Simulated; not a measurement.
# GaH₂ (doublet): the correlation ladder at distance Ga1–H2 = 1.904 Å, aug-cc-pVDZ

Aim: climb from Hartree-Fock through coupled cluster and multireference methods for GaH₂ (doublet) at one geometry and basis, and see what each rung misses.

The runs use an electronic-structure code, Gaussian basis; aug-cc-pVDZ, core rule «outside noble gas», up to 14 orbitals frozen.

The runs, in order: UHF; CCSD(T) on ROHF; CCSD(T) on UHF; BCCD(T) on ROHF; CISD; CCSDT(Q) on ROHF; CCSDT(Q) on UHF; CASSCF and MRCISD+Q, 3 electrons in 3 orbitals; CASSCF and NEVPT2, 3 electrons in 3 orbitals; CASSCF and MRCISD+Q, 5 electrons in 6 orbitals; CASSCF and NEVPT2, 5 electrons in 6 orbitals; Full CI.

17 further runs of the same task are left out: 5 for a known fault of the program, 10 that didn't finish, 2 set aside as unsound or not needed.

## 1. The geometry

The geometry derives from a PBE0/def2-TZVP stationary point (not a proven minimum). One bond is set to the value named and the two fragments are kept rigid. No spin-orbit coupling is included. The filled d shell of Ga may be among the frozen orbitals whatever the setting's name suggests; the logs give the count.

3 atoms, charge 0, spin multiplicity 2.

Atoms are counted from 1 here; the program's logs count them from 0.

Bond lengths: Ga1–H2 1.904 Å, Ga1–H3 1.593 Å. Angles: H2–Ga1–H3 120.5°.

In the tables R marks a restricted open-shell determinant and U an unrestricted one; 'pair' is the active space of 3 electrons in 3 orbitals; 'valence' is the active space of 5 electrons in 6 orbitals; energies count from the table's Hartree-Fock row.

## 2. UHF

in.yaml reads:

```yaml
crystal:
  periodic: [false, false, false]
  atoms:
    - {symbol: Ga, position_ang: [0.000000, -0.024396, 0.003789]}
    - {symbol: H, position_ang: [0.000000, 0.920905, -1.648973]}
    - {symbol: H, position_ang: [0.000000, 0.766678, 1.386901]}
basis:
  gaussian: {orbitals: aug-cc-pVDZ}
magnetization: {spin_polarized: true, initial_magnetization: 1}
hamiltonian: {xc: hf}
output: {orbitals: {seedname: orbitals}}
```

Launch:

```sh
$ dft run in.yaml --threads 1 --pin off --events-out ev --progress --plain --max-ram 2393MiB
```

The log of the run:

```text
Functional definition: HF
  name "HF"
  cite "Fock, Z. Phys. 61, 126 (1930) doi:10.1007/BF01340294"
  parent pbe
  exchange = exact_x
  correlation = 0
576 factors; integrals over basis functions are off by at most 4.8e-4 eV
mean field evaluation 1: about -52362.4305 eV, gradient 6.0e0 eV
mean field evaluation 2: about -52362.4312 eV, gradient 6.0e0 eV
mean field evaluation 4: about -52363.1542 eV, gradient 9.1e-1 eV
mean field evaluation 8: about -52363.1800 eV, gradient 2.5e-3 eV
mean field -52363.17995087 eV, -1924.3113701562 hartree, gradient 9.9e-6 eV, S^2 0.768655; 0 other end points of the search recorded, 0 dependent functions left out
reference -52363.17995087 eV, -1924.3113701562 hartree; 17, 16 occupied and 37, 38 virtual orbitals, 576 factors
Total energy: -52363.17995087 eV, -1924.3113701562 hartree
```

Wall time 0.51 s (1 thread of AMD EPYC 9R45, shared host).

From the report: ⟨S²⟩ of the determinant 0.769 (pure doublet: 0.75).

## 3. CCSD(T) on ROHF

Changes to in.yaml since step 2:

```diff
@@ -8,4 +8,3 @@
   gaussian: {orbitals: aug-cc-pVDZ}
-magnetization: {spin_polarized: true, initial_magnetization: 1}
-hamiltonian: {xc: hf}
-output: {orbitals: {seedname: orbitals}}
+magnetization: {spin_polarized: false, initial_magnetization: 1}
+correlation: {method: ccsd_t, electrons: outside_noble_gas}
```

The command is unchanged.

The log of the run:

```text
Functional definition: HF
  name "HF"
  cite "Fock, Z. Phys. 61, 126 (1930) doi:10.1007/BF01340294"
  parent pbe
  exchange = exact_x
  correlation = 0
576 factors; integrals over basis functions are off by at most 4.8e-4 eV
mean field evaluation 1: about -52362.4399 eV, gradient 6.8e0 eV
mean field evaluation 2: about -52362.4406 eV, gradient 6.8e0 eV
mean field evaluation 4: about -52363.0914 eV, gradient 9.8e-1 eV
mean field evaluation 8: about -52363.1119 eV, gradient 2.5e-3 eV
mean field evaluation 16: about -52357.6322 eV, gradient 8.7e0 eV
mean field evaluation 32: about -52360.9091 eV, gradient 2.4e0 eV
mean field evaluation 64: about -52360.9491 eV, gradient 6.5e-3 eV
mean field evaluation 96: about -52358.8653 eV, gradient 4.1e-1 eV
mean field -52363.11194238 eV, -1924.3088708905 hartree, gradient 2.8e-6 eV, S^2 0.750000; 3 other end points of the search recorded, 0 dependent functions left out
mean field evaluation 128: about -52363.1800 eV, gradient 2.6e-4 eV
determinant -52363.11194238 eV, -1924.3088708905 hartree, with singles and doubles -52365.37626240 eV, -1924.3920831162 hartree
determinant -52360.94908881 eV, -1924.2293874878 hartree, with singles and doubles -52363.56921232 eV, -1924.3256752508 hartree
14 core orbitals not correlated: weight in the atoms' cores, before any rotation towards them, 0.999 or more for the frozen orbitals, at most 0.001 for the correlated occupied ones
reference -52363.11194238 eV, -1924.3088708905 hartree; 3, 2 occupied and 37, 38 virtual orbitals, 576 factors
second order -1.63308903 eV of doubles, -0.02505106 eV of singles
cycle   1  -2.24264474 eV  change   -7.7e-2 eV  update   1.8e-2
cycle   2  -2.24849128 eV  change   -5.8e-3 eV  update   6.7e-3
cycle   3  -2.25253359 eV  change   -4.0e-3 eV  update   2.4e-3
cycle   4  -2.25372180 eV  change   -1.2e-3 eV  update   8.8e-4
cycle   5  -2.25415767 eV  change   -4.4e-4 eV  update   4.4e-4
cycle   6  -2.25435232 eV  change   -1.9e-4 eV  update   2.2e-4
cycle   7  -2.25441284 eV  change   -6.1e-5 eV  update   9.1e-5
cycle   8  -2.25440892 eV  change    3.9e-6 eV  update   3.7e-5
cycle   9  -2.25439926 eV  change    9.7e-6 eV  update   1.6e-5
cycle  10  -2.25439692 eV  change    2.3e-6 eV  update   6.7e-6
cycle  11  -2.25439710 eV  change   -1.9e-7 eV  update   2.6e-6
perturbative correction -0.04325278 eV, -0.0015895102 hartree
Total energy: -52365.40959226 eV, -1924.3933079661 hartree
```

Wall time 1.5 s (1 thread of AMD EPYC 9R45, shared host).

From the report: correlation -2.2976 eV; T1 0.027; largest double amplitude 0.03.

## 4. CCSD(T) on UHF

Changes to in.yaml since step 3:

```diff
@@ -8,3 +8,3 @@
   gaussian: {orbitals: aug-cc-pVDZ}
-magnetization: {spin_polarized: false, initial_magnetization: 1}
+magnetization: {spin_polarized: true, initial_magnetization: 1}
 correlation: {method: ccsd_t, electrons: outside_noble_gas}
```

Launched as before.

The log of the run:

```text
Functional definition: HF
  name "HF"
  cite "Fock, Z. Phys. 61, 126 (1930) doi:10.1007/BF01340294"
  parent pbe
  exchange = exact_x
  correlation = 0
576 factors; integrals over basis functions are off by at most 4.8e-4 eV
mean field evaluation 1: about -52362.4305 eV, gradient 6.0e0 eV
mean field evaluation 2: about -52362.4312 eV, gradient 6.0e0 eV
mean field evaluation 4: about -52363.1542 eV, gradient 9.1e-1 eV
mean field evaluation 8: about -52363.1800 eV, gradient 2.5e-3 eV
mean field evaluation 16: about -52363.1782 eV, gradient 1.6e-1 eV
mean field evaluation 32: about -52361.0222 eV, gradient 2.9e-1 eV
mean field -52363.17995087 eV, -1924.3113701562 hartree, gradient 3.0e-6 eV, S^2 0.768655; 0 other end points of the search recorded, 0 dependent functions left out
14 core orbitals not correlated: weight in the atoms' cores, before any rotation towards them, 0.999 or more for the frozen orbitals, at most 0.001 for the correlated occupied ones
reference -52363.17995087 eV, -1924.3113701562 hartree; 3, 2 occupied and 37, 38 virtual orbitals, 576 factors
second order -1.60125739 eV of doubles, -0.00000000 eV of singles
cycle   1  -1.98832934 eV  change   -3.9e-1 eV  update   5.7e-2
cycle   2  -2.17986496 eV  change   -1.9e-1 eV  update   2.6e-2
cycle   3  -2.19187042 eV  change   -1.2e-2 eV  update   8.6e-3
cycle   4  -2.19415131 eV  change   -2.3e-3 eV  update   2.6e-3
cycle   5  -2.19408152 eV  change    7.0e-5 eV  update   1.0e-3
cycle   6  -2.19402076 eV  change    6.1e-5 eV  update   4.1e-4
cycle   7  -2.19423113 eV  change   -2.1e-4 eV  update   1.6e-4
cycle   8  -2.19421709 eV  change    1.4e-5 eV  update   7.4e-5
cycle   9  -2.19417980 eV  change    3.7e-5 eV  update   3.6e-5
cycle  10  -2.19419736 eV  change   -1.8e-5 eV  update   1.5e-5
cycle  11  -2.19420047 eV  change   -3.1e-6 eV  update   6.6e-6
cycle  12  -2.19419907 eV  change    1.4e-6 eV  update   3.0e-6
perturbative correction -0.04077282 eV, -0.0014983735 hartree
Total energy: -52365.41492275 eV, -1924.3935038581 hartree
```

Wall time 1.4 s (1 thread of AMD EPYC 9R45, shared host).

From the report: ⟨S²⟩ of the determinant 0.769 (pure doublet: 0.75); correlation -2.2350 eV; T1 0.019; largest double amplitude 0.03.

## 5. BCCD(T) on ROHF

Changes to in.yaml since step 4:

```diff
@@ -8,3 +8,3 @@
   gaussian: {orbitals: aug-cc-pVDZ}
-magnetization: {spin_polarized: true, initial_magnetization: 1}
-correlation: {method: ccsd_t, electrons: outside_noble_gas}
+magnetization: {spin_polarized: false, initial_magnetization: 1}
+correlation: {method: bccd_t, electrons: outside_noble_gas}
```

Launched as before.

The log of the run:

```text
Functional definition: HF
  name "HF"
  cite "Fock, Z. Phys. 61, 126 (1930) doi:10.1007/BF01340294"
  parent pbe
  exchange = exact_x
  correlation = 0
576 factors; integrals over basis functions are off by at most 4.8e-4 eV
mean field evaluation 1: about -52362.4399 eV, gradient 6.8e0 eV
mean field evaluation 2: about -52362.4406 eV, gradient 6.8e0 eV
mean field evaluation 4: about -52363.0914 eV, gradient 9.8e-1 eV
mean field evaluation 8: about -52363.1119 eV, gradient 2.5e-3 eV
mean field evaluation 16: about -52357.6322 eV, gradient 8.7e0 eV
mean field evaluation 32: about -52360.9091 eV, gradient 2.4e0 eV
mean field evaluation 64: about -52360.9491 eV, gradient 6.5e-3 eV
mean field evaluation 96: about -52358.8653 eV, gradient 4.1e-1 eV
mean field -52363.11194238 eV, -1924.3088708905 hartree, gradient 2.8e-6 eV, S^2 0.750000; 3 other end points of the search recorded, 0 dependent functions left out
mean field evaluation 128: about -52363.1800 eV, gradient 2.6e-4 eV
determinant -52363.11194238 eV, -1924.3088708905 hartree, with singles and doubles -52365.37626240 eV, -1924.3920831162 hartree
determinant -52360.94908881 eV, -1924.2293874878 hartree, with singles and doubles -52363.56921232 eV, -1924.3256752508 hartree
14 core orbitals not correlated: weight in the atoms' cores, before any rotation towards them, 0.999 or more for the frozen orbitals, at most 0.001 for the correlated occupied ones
reference -52363.11194238 eV, -1924.3088708905 hartree; 3, 2 occupied and 37, 38 virtual orbitals, 576 factors
second order -1.63308903 eV of doubles, -0.02505106 eV of singles
cycle   1  -2.24737870 eV  change   -8.1e-2 eV  update   1.9e-2
cycle   2  -2.25131018 eV  change   -3.9e-3 eV  update   7.4e-3
cycle   3  -2.25406079 eV  change   -2.8e-3 eV  update   3.1e-3
cycle   4  -2.25486455 eV  change   -8.0e-4 eV  update   1.4e-3
cycle   5  -2.25487985 eV  change   -1.5e-5 eV  update   7.2e-4
cycle   6  -2.25484184 eV  change    3.8e-5 eV  update   3.3e-4
cycle   7  -2.25485566 eV  change   -1.4e-5 eV  update   1.4e-4
cycle   8  -2.25484199 eV  change    1.4e-5 eV  update   6.1e-5
cycle   9  -2.25483352 eV  change    8.5e-6 eV  update   2.7e-5
cycle  10  -2.25483550 eV  change   -2.0e-6 eV  update   1.0e-5
cycle  11  -2.25483744 eV  change   -1.9e-6 eV  update   4.0e-6
perturbative correction -0.04335617 eV, -0.0015933098 hartree
Total energy: -52365.41013599 eV, -1924.3933279478 hartree
```

Wall time 1.8 s (1 thread of AMD EPYC 9R45, shared host).

From the report: correlation -2.2982 eV; largest double amplitude 0.03.

## 6. CISD

Changes to in.yaml since step 5:

```diff
@@ -9,2 +9,2 @@
 magnetization: {spin_polarized: false, initial_magnetization: 1}
-correlation: {method: bccd_t, electrons: outside_noble_gas}
+correlation: {active_space: {ras: {orbitals: [2, 1, 37], electrons: 5, max_holes: 2, max_particles: 2}, fixed_orbitals: true}}
```

Same command.

The log of the run:

```text
Functional definition: HF
  name "HF"
  cite "Fock, Z. Phys. 61, 126 (1930) doi:10.1007/BF01340294"
  parent pbe
  exchange = exact_x
  correlation = 0
576 factors; integrals over basis functions are off by at most 4.8e-4 eV
mean field evaluation 1: about -52362.4399 eV, gradient 6.8e0 eV
mean field evaluation 2: about -52362.4406 eV, gradient 6.8e0 eV
mean field evaluation 4: about -52363.0914 eV, gradient 9.8e-1 eV
mean field evaluation 8: about -52363.1119 eV, gradient 2.5e-3 eV
mean field evaluation 16: about -52360.9491 eV, gradient 5.3e-4 eV
mean field evaluation 32: about -52363.1119 eV, gradient 2.8e-6 eV
mean field -52363.11194238 eV, -1924.3088708905 hartree, gradient 2.8e-6 eV, S^2 0.750000; 3 other end points of the search recorded, 0 dependent functions left out
reference -52363.11194238 eV, -1924.3088708905 hartree; 17, 16 occupied and 37, 38 virtual orbitals, 576 factors
state -52365.30565333 eV, -1924.3894882809 hartree
Total energy: -52365.30565333 eV, -1924.3894882809 hartree
```

Wall time 0.91 s (1 thread of AMD EPYC 9R45, shared host).

From the report: 8,934 determinants.

## 7. CCSDT(Q) on ROHF

Changes to in.yaml since step 6:

```diff
@@ -9,2 +9,2 @@
 magnetization: {spin_polarized: false, initial_magnetization: 1}
-correlation: {active_space: {ras: {orbitals: [2, 1, 37], electrons: 5, max_holes: 2, max_particles: 2}, fixed_orbitals: true}}
+correlation: {method: ccsdt_q, electrons: outside_noble_gas}
```

Launched as before.

The log of the run:

```text
Functional definition: HF
  name "HF"
  cite "Fock, Z. Phys. 61, 126 (1930) doi:10.1007/BF01340294"
  parent pbe
  exchange = exact_x
  correlation = 0
956 factors; integrals over basis functions are off by at most 2.6e-7 eV
mean field evaluation 1: about -52362.4403 eV, gradient 6.8e0 eV
mean field evaluation 2: about -52362.4407 eV, gradient 6.8e0 eV
mean field evaluation 4: about -52363.0915 eV, gradient 9.8e-1 eV
mean field evaluation 8: about -52363.1120 eV, gradient 2.5e-3 eV
mean field evaluation 16: about -52357.6320 eV, gradient 8.7e0 eV
mean field evaluation 32: about -52360.9087 eV, gradient 2.4e0 eV
mean field evaluation 64: about -52360.9491 eV, gradient 3.2e-4 eV
mean field evaluation 96: about -52358.8656 eV, gradient 1.3e-2 eV
mean field -52363.11200252 eV, -1924.3088731004 hartree, gradient 1.5e-6 eV, S^2 0.750000; 3 other end points of the search recorded, 0 dependent functions left out
determinant -52363.11200252 eV, -1924.3088731004 hartree, with singles and doubles -52365.37632857 eV, -1924.3920855479 hartree
determinant -52360.94914713 eV, -1924.2293896310 hartree, with singles and doubles -52363.56927776 eV, -1924.3256776558 hartree
14 core orbitals not correlated: weight in the atoms' cores, before any rotation towards them, 0.999 or more for the frozen orbitals, at most 0.001 for the correlated occupied ones
reference -52363.11200252 eV, -1924.3088731004 hartree; 3, 2 occupied and 37, 38 virtual orbitals, 956 factors
second order -1.63309780 eV of doubles, -0.02505109 eV of singles
cycle   1  -2.05133645 eV  change   -3.9e-1 eV  update   6.0e-2
cycle   2  -2.28585898 eV  change   -2.3e-1 eV  update   3.0e-2
cycle   3  -2.30812149 eV  change   -2.2e-2 eV  update   1.1e-2
cycle   4  -2.31551772 eV  change   -7.4e-3 eV  update   5.0e-3
cycle   5  -2.31455346 eV  change    9.6e-4 eV  update   2.2e-3
cycle   6  -2.31428496 eV  change    2.7e-4 eV  update   1.1e-3
cycle   7  -2.31491017 eV  change   -6.3e-4 eV  update   5.3e-4
cycle   8  -2.31497243 eV  change   -6.2e-5 eV  update   2.4e-4
cycle   9  -2.31484286 eV  change    1.3e-4 eV  update   1.1e-4
cycle  10  -2.31485902 eV  change   -1.6e-5 eV  update   4.6e-5
cycle  11  -2.31487215 eV  change   -1.3e-5 eV  update   1.9e-5
cycle  12  -2.31487321 eV  change   -1.1e-6 eV  update   6.9e-6
cycle  13  -2.31487020 eV  change    3.0e-6 eV  update   3.3e-6
cycle  14  -2.31486736 eV  change    2.8e-6 eV  update   1.4e-6
cycle  15  -2.31486710 eV  change    2.6e-7 eV  update   6.1e-7
perturbative correction -0.00075565 eV, -0.0000277696 hartree
Total energy: -52365.42762527 eV, -1924.3939706669 hartree
```

Wall time 6 s (1 thread of AMD EPYC 9R45, shared host).

From the report: correlation -2.3156 eV; T1 0.029; largest double amplitude 0.03.

## 8. CCSDT(Q) on UHF

Changes to in.yaml since step 7:

```diff
@@ -8,3 +8,3 @@
   gaussian: {orbitals: aug-cc-pVDZ}
-magnetization: {spin_polarized: false, initial_magnetization: 1}
+magnetization: {spin_polarized: true, initial_magnetization: 1}
 correlation: {method: ccsdt_q, electrons: outside_noble_gas}
```

Launched as before.

The log of the run:

```text
Functional definition: HF
  name "HF"
  cite "Fock, Z. Phys. 61, 126 (1930) doi:10.1007/BF01340294"
  parent pbe
  exchange = exact_x
  correlation = 0
956 factors; integrals over basis functions are off by at most 2.6e-7 eV
mean field evaluation 1: about -52362.4309 eV, gradient 6.0e0 eV
mean field evaluation 2: about -52362.4314 eV, gradient 6.0e0 eV
mean field evaluation 4: about -52363.1544 eV, gradient 9.1e-1 eV
mean field evaluation 8: about -52363.1800 eV, gradient 2.4e-3 eV
mean field evaluation 16: about -52363.1786 eV, gradient 1.6e-1 eV
mean field evaluation 32: about -52361.0221 eV, gradient 2.9e-1 eV
mean field -52363.18001128 eV, -1924.3113723764 hartree, gradient 2.7e-6 eV, S^2 0.768655; 0 other end points of the search recorded, 0 dependent functions left out
14 core orbitals not correlated: weight in the atoms' cores, before any rotation towards them, 0.999 or more for the frozen orbitals, at most 0.001 for the correlated occupied ones
reference -52363.18001128 eV, -1924.3113723764 hartree; 3, 2 occupied and 37, 38 virtual orbitals, 956 factors
second order -1.60126577 eV of doubles, -0.00000000 eV of singles
cycle   1  -1.98833020 eV  change   -3.9e-1 eV  update   6.0e-2
cycle   2  -2.22453217 eV  change   -2.4e-1 eV  update   2.9e-2
cycle   3  -2.24615420 eV  change   -2.2e-2 eV  update   1.0e-2
cycle   4  -2.25226404 eV  change   -6.1e-3 eV  update   4.0e-3
cycle   5  -2.25178473 eV  change    4.8e-4 eV  update   1.6e-3
cycle   6  -2.25159212 eV  change    1.9e-4 eV  update   6.9e-4
cycle   7  -2.25195365 eV  change   -3.6e-4 eV  update   3.2e-4
cycle   8  -2.25201960 eV  change   -6.6e-5 eV  update   1.5e-4
cycle   9  -2.25193550 eV  change    8.4e-5 eV  update   7.2e-5
cycle  10  -2.25194053 eV  change   -5.0e-6 eV  update   3.6e-5
cycle  11  -2.25194873 eV  change   -8.2e-6 eV  update   1.7e-5
cycle  12  -2.25195043 eV  change   -1.7e-6 eV  update   6.5e-6
cycle  13  -2.25194714 eV  change    3.3e-6 eV  update   3.1e-6
cycle  14  -2.25194428 eV  change    2.9e-6 eV  update   1.4e-6
cycle  15  -2.25194397 eV  change    3.1e-7 eV  update   6.4e-7
cycle  16  -2.25194429 eV  change   -3.1e-7 eV  update   2.9e-7
perturbative correction -0.00077984 eV, -0.0000286587 hartree
Total energy: -52365.43273541 eV, -1924.3941584611 hartree
```

Run time: 5.5 s. Hardware: 1 thread of AMD EPYC 9R45, shared host.

From the report: ⟨S²⟩ of the determinant 0.769 (pure doublet: 0.75); correlation -2.2527 eV; T1 0.020; largest double amplitude 0.03.

## 9. CASSCF and MRCISD+Q, 3 electrons in 3 orbitals

Changes to in.yaml since step 8:

```diff
@@ -8,3 +8,3 @@
   gaussian: {orbitals: aug-cc-pVDZ}
-magnetization: {spin_polarized: true, initial_magnetization: 1}
-correlation: {method: ccsdt_q, electrons: outside_noble_gas}
+magnetization: {spin_polarized: false, initial_magnetization: 1}
+correlation: {method: fic_mrcisd_q, electrons: outside_noble_gas, active_space: {window: {electrons: 3, orbitals: 3}}}
```

Launched as before.

The log of the run:

```text
Functional definition: HF
  name "HF"
  cite "Fock, Z. Phys. 61, 126 (1930) doi:10.1007/BF01340294"
  parent pbe
  exchange = exact_x
  correlation = 0
576 factors; integrals over basis functions are off by at most 4.8e-4 eV
mean field evaluation 1: about -52362.4399 eV, gradient 6.8e0 eV
mean field evaluation 2: about -52362.4406 eV, gradient 6.8e0 eV
mean field evaluation 4: about -52363.0914 eV, gradient 9.8e-1 eV
mean field evaluation 8: about -52363.1119 eV, gradient 2.5e-3 eV
mean field evaluation 16: about -52360.9491 eV, gradient 5.3e-4 eV
mean field evaluation 32: about -52363.1119 eV, gradient 2.8e-6 eV
mean field -52363.11194238 eV, -1924.3088708905 hartree, gradient 2.8e-6 eV, S^2 0.750000; 3 other end points of the search recorded, 0 dependent functions left out
reference -52363.11194238 eV, -1924.3088708905 hartree; 17, 16 occupied and 37, 38 virtual orbitals, 576 factors
state -52363.65032558 eV, -1924.3286561080 hartree
contracted CI cycle   1: correlation 0.00000000 eV, 0.0000000000 hartree, residual 8.86e0 eV
contracted CI cycle   2: correlation -1.61785481 eV, -0.0594550676 hartree, residual 1.72e0 eV
contracted CI cycle   3: correlation -1.69220725 eV, -0.0621874694 hartree, residual 5.45e-1 eV
contracted CI cycle   4: correlation -1.70054576 eV, -0.0624939040 hartree, residual 2.10e-1 eV
contracted CI cycle   5: correlation -1.70166461 eV, -0.0625350210 hartree, residual 7.39e-2 eV
contracted CI cycle   6: correlation -1.70181175 eV, -0.0625404283 hartree, residual 3.07e-2 eV
contracted CI cycle   7: correlation -1.70183356 eV, -0.0625412296 hartree, residual 1.18e-2 eV
contracted CI cycle   8: correlation -1.70183665 eV, -0.0625413435 hartree, residual 4.29e-3 eV
contracted CI cycle   9: correlation -1.70183711 eV, -0.0625413603 hartree, residual 1.40e-3 eV
contracted CI cycle  10: correlation -1.70183716 eV, -0.0625413621 hartree, residual 4.91e-4 eV
state -52363.65032558 eV, -1924.3286561080 hartree; corrected -52365.44115637 eV, -1924.3944679258 hartree
Total energy: -52365.44115637 eV, -1924.3944679258 hartree
```

Run time: 1.8 s. Hardware: 1 thread of AMD EPYC 9R45, shared host.

From the report: 9 determinants; active occupations 1.96, 1.00, 0.04.

(Continued in part 2 of 2.)
